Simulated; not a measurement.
# BN: Sn on a B site, part 2 of 3

Aim: put Sn on a B site into a supercell of BN, relax it, and see where its spin, its levels and any extra charge sit.

DFT PBE, scalar-relativistic, plane waves, PAW. Earlier steps stand in the parts before.

## Step 4: The neutral defect

Contents of input.yaml:

```yaml
crystal:
  lattice:
    - [0.0, 5.439003, 5.439003]
    - [5.439003, 0.0, 5.439003]
    - [5.439003, 5.439003, 0.0]
  atoms:
    - { symbol: Sn, position: [5.1371e-05, -4.807e-05, -0.0001095529], spin: 0.2 }
    - { symbol: B, position: [-0.0011062576, -0.0012215923, 0.3427107189] }
    - { symbol: B, position: [-0.0011257245, -0.0012301163, 0.6595164003] }
    - { symbol: B, position: [-0.001123873, 0.3427096743, -0.0011930388] }
    - { symbol: B, position: [-0.0003668138, 0.3334287645, 0.3334353312] }
    - { symbol: B, position: [-0.0011338373, 0.3427328617, 0.6595277182] }
    - { symbol: B, position: [-0.0011332082, 0.6595027585, -0.0012002054] }
    - { symbol: B, position: [-0.0011223927, 0.6595363271, 0.3427282358] }
    - { symbol: B, position: [5.4945e-05, 0.6666091839, 0.666624113] }
    - { symbol: B, position: [0.342814468, -0.0012253089, -0.0012132951] }
    - { symbol: B, position: [0.3335270495, -0.000477212, 0.3334311205] }
    - { symbol: B, position: [0.3428247817, -0.0012285634, 0.6595144476] }
    - { symbol: B, position: [0.3335214888, 0.3334201046, -0.0004526636] }
    - { symbol: B, position: [0.3335203046, 0.3334192516, 0.3334429099] }
    - { symbol: B, position: [0.3339814994, 0.3338868828, 0.6660266448] }
    - { symbol: B, position: [0.3428160176, 0.659516486, -0.0012092583] }
    - { symbol: B, position: [0.3339850296, 0.6660024682, 0.3339051818] }
    - { symbol: B, position: [0.3339885562, 0.6659940532, 0.6660318353] }
    - { symbol: B, position: [0.6596020991, -0.0012290475, -0.0012189183] }
    - { symbol: B, position: [0.6596278827, -0.0012291198, 0.3427290024] }
    - { symbol: B, position: [0.6667201022, -5.01466e-05, 0.6666195089] }
    - { symbol: B, position: [0.6596181734, 0.3427244275, -0.0012023956] }
    - { symbol: B, position: [0.6661150029, 0.3338829026, 0.3339027854] }
    - { symbol: B, position: [0.6660958664, 0.3338933504, 0.6660219791] }
    - { symbol: B, position: [0.666714534, 0.6666076651, -3.91241e-05] }
    - { symbol: B, position: [0.6661044284, 0.6660069388, 0.3338994178] }
    - { symbol: B, position: [0.6667081807, 0.6666175997, 0.6666287078] }
    - { symbol: "N", position: [0.2500522629, 0.2499440662, 0.2499665512] }
    - { symbol: "N", position: [0.250171803, 0.2500744783, 0.5837224126] }
    - { symbol: "N", position: [0.2501747337, 0.250076435, 0.9159500961] }
    - { symbol: "N", position: [0.2501738035, 0.5837013754, 0.2500973666] }
    - { symbol: "N", position: [0.2499490763, 0.5833103564, 0.5833310069] }
    - { symbol: "N", position: [0.2501743931, 0.5836983567, 0.9159527319] }
    - { symbol: "N", position: [0.2501873637, 0.9159268444, 0.2500851469] }
    - { symbol: "N", position: [0.2501768228, 0.9159260783, 0.5837173235] }
    - { symbol: "N", position: [0.2989616796, 0.900298962, 0.9003360933], spin: 0.2 }
    - { symbol: "N", position: [0.5837955777, 0.2500779422, 0.2500978381] }
    - { symbol: "N", position: [0.5834098572, 0.2498509771, 0.5833264337] }
    - { symbol: "N", position: [0.5837958458, 0.2500903699, 0.9159440735] }
    - { symbol: "N", position: [0.5834148483, 0.5833078106, 0.2498657083] }
    - { symbol: "N", position: [0.5834074894, 0.583316012, 0.5833259518] }
    - { symbol: "N", position: [0.583034102, 0.5829418045, 0.9169686079] }
    - { symbol: "N", position: [0.5837964809, 0.9159216771, 0.2500909768] }
    - { symbol: "N", position: [0.5830490203, 0.9169558956, 0.5829435841] }
    - { symbol: "N", position: [0.5830381178, 0.916956886, 0.9169548958] }
    - { symbol: "N", position: [0.916037142, 0.2500764602, 0.2500970546] }
    - { symbol: "N", position: [0.9160273904, 0.2500785221, 0.5837194377] }
    - { symbol: "N", position: [0.9004073145, 0.298868083, 0.9003333612], spin: 0.2 }
    - { symbol: "N", position: [0.9160332297, 0.5837012644, 0.2500902212] }
    - { symbol: "N", position: [0.9170528063, 0.5829530595, 0.5829433393] }
    - { symbol: "N", position: [0.9170560032, 0.5829364289, 0.9169626783] }
    - { symbol: "N", position: [0.9004261593, 0.9003309532, 0.2988273803], spin: 0.2 }
    - { symbol: "N", position: [0.9170572539, 0.9169488847, 0.5829374879] }
    - { symbol: "N", position: [0.9003945275, 0.9002948032, 0.9003185504], spin: 0.2 }
magnetization:
  spin_polarized: true
basis:
  ecutwfc: 420
  fft_grid_basis: typed
kpoints:
  mp_grid: { grid: [2, 2, 2] }
hamiltonian:
  xc: pbe
  pseudopotentials: { kind: paw }
scf:
  occupations: { method: gaussian, width: 0.05 }
output:
  forces: true
  stress: false
  eigenvalues: true
  bader: true
  write_density: true
  volumetric_format: npy
  populations: true
```

The run is started by

```
> dft run input.yaml --threads 4 --pin off --max-ram 10240MiB --backend cpu --events-out ev --progress --plain --runs-dir out
```

Output:

```text
Warning: at least one further symmetry operation maps every atom of the structure, as the run holds it, onto an atom to within 2.12e-5 (fractional), and is not used: no operation is sought that the atoms, as the run holds them, miss by more than 2.00e-5, twice crystal.symmetry.tolerance (1.0e-5). The run uses 1 unitary operations. The run imposes no operation that its atoms and lattice do not hold. Figures that only the operations left out would make equal are not made equal, and some can differ by far more than the structure misses those operations by: interpolated phonon frequencies and what the tetrahedron methods give by atom among them (crystal.symmetry.tolerance lists what is known). If the more symmetric structure is meant (of a frozen-density pass: in the run whose state it reads), write the positions to more decimals or symmetrise them. If the atoms are displaced on purpose, the operation is rightly left out
Warning: RAYON_NUM_THREADS=4 ignored (pool sized by the plan → 4); use --threads N
Engine: dft, aarch64-unknown-linux-gnu
Pseudopotentials: kind: paw
Pseudopotential: Sn, paw, valence charge 14, recommended cutoff 420 eV (normal), Sn.paw
Pseudopotential: B, paw, valence charge 3, recommended cutoff 420 eV (normal), B.paw
Pseudopotential: N, paw, valence charge 5, recommended cutoff 420 eV (normal), N.paw
Functional definition: PBE
  parameter kappa = 0.804
  parameter beta = 0.06672455060314922
  exchange = pbe_x(kappa = kappa, mu = beta*pi^2/3)
  correlation = pbe_c(beta = beta)
Crystal: 54 atoms, lattice volume = 321.801 Å³
Basis set: ecut = 420 eV, 6231 PW (Γ), exchange–correlation on 108×108×108 points (8 copies of the dense FFT grid, shifted against one another)
Bands: 168, of which v1, the nominal top of the filled ones, is band 114 counted from 1 (113 counted from 0)
Symmetry: 1 space group operations
Space group: P1 (ITA 1), of the structure as read, at distance tolerance 6.9e-5 Å
Magnetic group: BNS 1.1 (UNI 1), of the structure as read, at distance tolerance 6.9e-5 Å
k-points: 8
Non-local potential: Sn, projectors of the file, l = 0: 2, l = 1: 2, l = 2: 2, l = 3: 2
Non-local potential: B, projectors of the file, l = 0: 2, l = 1: 2, l = 2: 1
Non-local potential: N, projectors of the file, l = 0: 2, l = 1: 2, l = 2: 1
PAW form: soft (Blöchl's): semilocal exchange-correlation on the pseudo side does not see the compensation charge
PAW one-centre angular grid: Sn, 590 points (default); XC on 64 Gauss nodes
PAW one-centre angular grid: B, 110 points (default); XC on 64 Gauss nodes
PAW one-centre angular grid: N, 110 points (default); XC on 64 Gauss nodes
Initial density: superposition of atomic densities (chi_scale 0.1, normalization cell, long waves kept (reshape's long-wave potential 0.18 eV rms))
Starting moments: Σ|m| = 1 μB on 5 of 54 sites
Initial wavefunctions: pseudopotential atomic-orbital guess
Functional: x = pbe(κ = 0.804, μ = 0.2195149727645171), c = pbe(β = 0.06672455060314922)
SCF iter   1: F=—  HF=-20514.930054 eV  |F-HF|=—  |Δ(HF+E_count)|=         —  Δρ=7.59e-2 (↑7.18e-2 ↓7.59e-2)  dr2=5.75e1  dr2_m=1.00e-1  M=0.000 μB ∫|m|=0.155 μB  β_m=0.30  ethr=3.10e-3  ⟨swp⟩=6.0  Hψ=12007  notcnv=0  defer=224
preconditioner: auto → Resta (q_TF=auto, 2.574 Å⁻¹)  ε∞=3.8  [insulator: Δε(μ)=0.354 eV  Ē_g=18.664 eV  σ=0.050 eV  W_gap=1.00  n_scr=88 (ndim 8)  ℏωp=31.2 eV  f_vac=0.000  D(μ)=0.00/eV (n_scr^D=0)  ε∞_Penn≈3.8]
spin=Collinear: Resta preconditioning applied to the charge; magnetization (m = ρ↑ − ρ↓) channel mixes plain (no charge-response kernel on spin).
SCF iter   2: F=—  HF=-20502.363517 eV  |F-HF|=—  |Δ(HF+E_count)|=    1.26e1  Δρ=4.69e-2 (↑4.45e-2 ↓4.69e-2)  dr2=2.09e1  dr2_m=5.19e-2  M=0.000 μB ∫|m|=0.119 μB  β_m=0.30  ethr=3.10e-3  ⟨swp⟩=2.4  Hψ=4814  notcnv=0  defer=782
SCF iter   3: F=—  HF=-20496.415095 eV  |F-HF|=—  |Δ(HF+E_count)|=    5.95e0  Δρ=2.00e-2 (↑2.00e-2 ↓1.97e-2)  dr2=2.89e0  dr2_m=2.76e-2  M=0.000 μB ∫|m|=0.093 μB  β_m=0.30  ethr=3.10e-3  ⟨swp⟩=3.0  Hψ=3904  notcnv=0  defer=782
[... 89 lines left out ...]
--- Band table (eV; the first three rows and the last of 16) ---
[... 4 lines left out ...]
--- Löwdin populations: 54 sites ---
  site symbol       q [e]    m [muB]
     0     Sn     12.2966    -0.0000
     1      B      2.7268    -0.0000
     2      B      2.7269    -0.0000
     3      B      2.7269    -0.0000
     4      B      2.6937    -0.0000
     5      B      2.7269    -0.0000
     6      B      2.7269    -0.0000
     7      B      2.7269    -0.0000
     8      B      2.6882    -0.0000
     9      B      2.7269    -0.0000
    10      B      2.6937    -0.0000
    11      B      2.7269    -0.0000
    12      B      2.6937    -0.0000
    13      B      2.6937    -0.0000
    14      B      2.6981    -0.0000
    15      B      2.7269    -0.0000
    16      B      2.6981    -0.0000
    17      B      2.6981    -0.0000
    18      B      2.7269    -0.0000
    19      B      2.7269    -0.0000
    20      B      2.6882    -0.0000
    21      B      2.7269    -0.0000
    22      B      2.6981    -0.0000
    23      B      2.6981    -0.0000
    24      B      2.6882    -0.0000
    25      B      2.6981    -0.0000
    26      B      2.6882    -0.0000
    27      N      5.2935     0.0000
    28      N      5.2914     0.0000
    29      N      5.2914     0.0000
    30      N      5.2914     0.0000
    31      N      5.2844     0.0000
    32      N      5.2914     0.0000
    33      N      5.2914     0.0000
    34      N      5.2914     0.0000
    35      N      5.4480     0.0000
    36      N      5.2914     0.0000
    37      N      5.2844     0.0000
    38      N      5.2914     0.0000
    39      N      5.2844     0.0000
    40      N      5.2844     0.0000
    41      N      5.2715     0.0000
    42      N      5.2914     0.0000
    43      N      5.2715     0.0000
    44      N      5.2715     0.0000
    45      N      5.2914     0.0000
    46      N      5.2914     0.0000
    47      N      5.4480     0.0000
    48      N      5.2914     0.0000
    49      N      5.2715     0.0000
    50      N      5.2715     0.0000
    51      N      5.4480     0.0000
    52      N      5.2715     0.0000
    53      N      5.4480     0.0000
  spilling = 0.004033 (of n_electrons = 227.000000)
--- Bader charges: 54 sites ---
  site symbol  charge [e]  shift [e]    m [muB]
     0     Sn      2.0616     0.0313     0.0000
     1      B      2.1652     0.0003     0.0000
     2      B      2.1651     0.0003     0.0000
     3      B      2.1652     0.0003     0.0000
     4      B      2.1486     0.0003     0.0000
     5      B      2.1652     0.0003     0.0000
     6      B      2.1652     0.0003     0.0000
     7      B      2.1652     0.0003     0.0000
     8      B      2.1488     0.0003     0.0000
     9      B      2.1652     0.0003     0.0000
    10      B      2.1486     0.0003     0.0000
    11      B      2.1652     0.0003     0.0000
    12      B      2.1486     0.0003     0.0000
    13      B      2.1486     0.0003     0.0000
    14      B      2.1570     0.0002     0.0000
    15      B      2.1652     0.0003     0.0000
    16      B      2.1570     0.0002     0.0000
    17      B      2.1570     0.0002     0.0000
    18      B      2.1651     0.0003     0.0000
    19      B      2.1652     0.0003     0.0000
    20      B      2.1488     0.0003     0.0000
    21      B      2.1652     0.0003     0.0000
    22      B      2.1569     0.0002     0.0000
    23      B      2.1570     0.0002     0.0000
    24      B      2.1487     0.0003     0.0000
    25      B      2.1570     0.0002     0.0000
    26      B      2.1487     0.0003     0.0000
    27      N     -2.1691     0.0003     0.0000
    28      N     -2.1660     0.0002     0.0000
    29      N     -2.1660     0.0002     0.0000
    30      N     -2.1659     0.0002     0.0000
    31      N     -2.1734     0.0003     0.0000
    32      N     -2.1660     0.0002     0.0000
    33      N     -2.1660     0.0002     0.0000
    34      N     -2.1660     0.0002     0.0000
    35      N     -2.0338     0.0075     0.0000
    36      N     -2.1659     0.0002     0.0000
    37      N     -2.1734     0.0003     0.0000
    38      N     -2.1659     0.0002     0.0000
    39      N     -2.1734     0.0003     0.0000
    40      N     -2.1734     0.0003     0.0000
    41      N     -2.1976     0.0004     0.0000
    42      N     -2.1659     0.0002     0.0000
    43      N     -2.1977     0.0004     0.0000
    44      N     -2.1977     0.0004     0.0000
    45      N     -2.1660     0.0002     0.0000
    46      N     -2.1659     0.0002     0.0000
    47      N     -2.0338     0.0075     0.0000
    48      N     -2.1659     0.0002     0.0000
    49      N     -2.1977     0.0004     0.0000
    50      N     -2.1976     0.0004     0.0000
    51      N     -2.0339     0.0075     0.0000
    52      N     -2.1976     0.0004     0.0000
    53      N     -2.0336     0.0075     0.0000
  estimated error of the sums over rays = 4.6e-4 e
```

Run time: 5.1 min. Hardware: 4 threads of Arm Neoverse N1, shared host; peak memory 1.8 GiB.

Density of the defect cell less that of the perfect one in a lattice plane of the grid's cell (edges 7.69 and 7.69 Å, at 0.999 of the third edge), which holds Sn and B.

Ten even steps from ' ' (-0.86 e/Å³) to '@' (16.51 e/Å³):
```
==++::                                        ..
......                                          
                                                
                                                
                                                
                                                
                                                
                                                
                                                
                                                
                                                
                                                
                                                
                                                
                                                
                                                
                                                
..                                          ....
==::                                        ::++
@@**..                                      ..**
```
Columns run along the first of these edges and rows up along the second, over one cell in 24 and 20 even steps from the bottom left corner. Atoms in the plane (fractional): Sn at (0.00, 1.00), B at (1.00, 0.34), B at (1.00, 0.66), B at (0.34, 1.00), B at (0.33, 0.33), B at (0.34, 0.66), B at (0.66, 1.00), B at (0.66, 0.34), B at (0.67, 0.67).

## Step 5: Energy-resolved densities of the defect cell

input.yaml, as its differences from that of step 4:

```diff
@@ -6,3 +6,3 @@
   atoms:
-    - { symbol: Sn, position: [5.1371e-05, -4.807e-05, -0.0001095529], spin: 0.2 }
+    - { symbol: Sn, position: [5.1371e-05, -4.807e-05, -0.0001095529] }
     - { symbol: B, position: [-0.0011062576, -0.0012215923, 0.3427107189] }
@@ -41,3 +41,3 @@
     - { symbol: "N", position: [0.2501768228, 0.9159260783, 0.5837173235] }
-    - { symbol: "N", position: [0.2989616796, 0.900298962, 0.9003360933], spin: 0.2 }
+    - { symbol: "N", position: [0.2989616796, 0.900298962, 0.9003360933] }
     - { symbol: "N", position: [0.5837955777, 0.2500779422, 0.2500978381] }
@@ -53,3 +53,3 @@
     - { symbol: "N", position: [0.9160273904, 0.2500785221, 0.5837194377] }
-    - { symbol: "N", position: [0.9004073145, 0.298868083, 0.9003333612], spin: 0.2 }
+    - { symbol: "N", position: [0.9004073145, 0.298868083, 0.9003333612] }
     - { symbol: "N", position: [0.9160332297, 0.5837012644, 0.2500902212] }
@@ -57,5 +57,5 @@
     - { symbol: "N", position: [0.9170560032, 0.5829364289, 0.9169626783] }
-    - { symbol: "N", position: [0.9004261593, 0.9003309532, 0.2988273803], spin: 0.2 }
+    - { symbol: "N", position: [0.9004261593, 0.9003309532, 0.2988273803] }
     - { symbol: "N", position: [0.9170572539, 0.9169488847, 0.5829374879] }
-    - { symbol: "N", position: [0.9003945275, 0.9002948032, 0.9003185504], spin: 0.2 }
+    - { symbol: "N", position: [0.9003945275, 0.9002948032, 0.9003185504] }
 magnetization:
@@ -72,2 +72,3 @@
   occupations: { method: gaussian, width: 0.05 }
+  n_extra_bands: 20
 output:
@@ -76,5 +77,20 @@
   eigenvalues: true
-  bader: true
-  write_density: true
+  bader: false
+  write_density: false
   volumetric_format: npy
   populations: true
+  band_densities:
+    - { e_range: [-0.25, 0.25] }
+    - { e_range: [-1.2, 0.0] }
+    - { e_range: [0.0, 1.2] }
+  dos:
+    e_range: [-30, 8]
+    de: 0.02
+    method: { smearing: { sigma: 0.03, scheme: gaussian } }
+    projected: { site_lists: { B: [B], "N": ["N"], Sn: [Sn] } }
+checkpoint:
+  read: start.run
+  write: ck
+  compress: false
+  write_wavefunctions: false
+  write_every: 100000
```

The run is started by

```
> dft run input.yaml --threads 4 --pin off --max-ram 10240MiB --backend cpu --events-out ev --progress --plain --runs-dir out
```

Output (excerpt; [...] marks lines left out):

```text
Warning: at least one further symmetry operation maps every atom of the structure, as the run holds it, onto an atom to within 2.12e-5 (fractional), and is not used: no operation is sought that the atoms, as the run holds them, miss by more than 2.00e-5, twice crystal.symmetry.tolerance [...]
Warning: checkpoint.read: spin seed differs: saved b665f39e6d5c…, current fabeab18c3a5…; the loaded state replaces the seed-built initial guess (but the starting_ns of a DFT+U solve that opens without the state's occupation matrices), so the run may converge into the producing seed's [...]
Warning: RAYON_NUM_THREADS=4 ignored (pool sized by the plan → 4); use --threads N
[...]
    42      N      5.2914     0.0000
    43      N      5.2715     0.0000
    44      N      5.2715     0.0000
    45      N      5.2914     0.0000
    46      N      5.2914     0.0000
    47      N      5.4480     0.0000
    48      N      5.2914     0.0000
    49      N      5.2715     0.0000
    50      N      5.2715     0.0000
    51      N      5.4480     0.0000
    52      N      5.2715     0.0000
    53      N      5.4480     0.0000
  spilling = 0.004033 (of n_electrons = 227.000000)
--- Band densities, each state counted as filled ---
  window                                       electrons  max residual (eV)  cut levels
  e_range: [-0.25, 0.25]             0.375000 + 0.375000             5.5e-5           0
  e_range: [-1.2, 0]                 0.500000 + 0.500000             9.4e-7           0
  e_range: [0, 1.2]                  4.000000 + 4.000000             1.8e-4           0
```

It took 36 s on 4 threads of Arm Neoverse N1, shared host; peak memory 1.6 GiB.

A state near the Fermi level.

The state is spread through the supercell, as for a shallow or band-like state: about 60 % lies on the atoms within 3.2 Å of the site, which are 55 % of all atoms. Its character is B 2p (55 %) and N 2s (30 %). The perfect supercell's gap is 4.5 eV at this level.

(Part 2 of 3 ends here.)
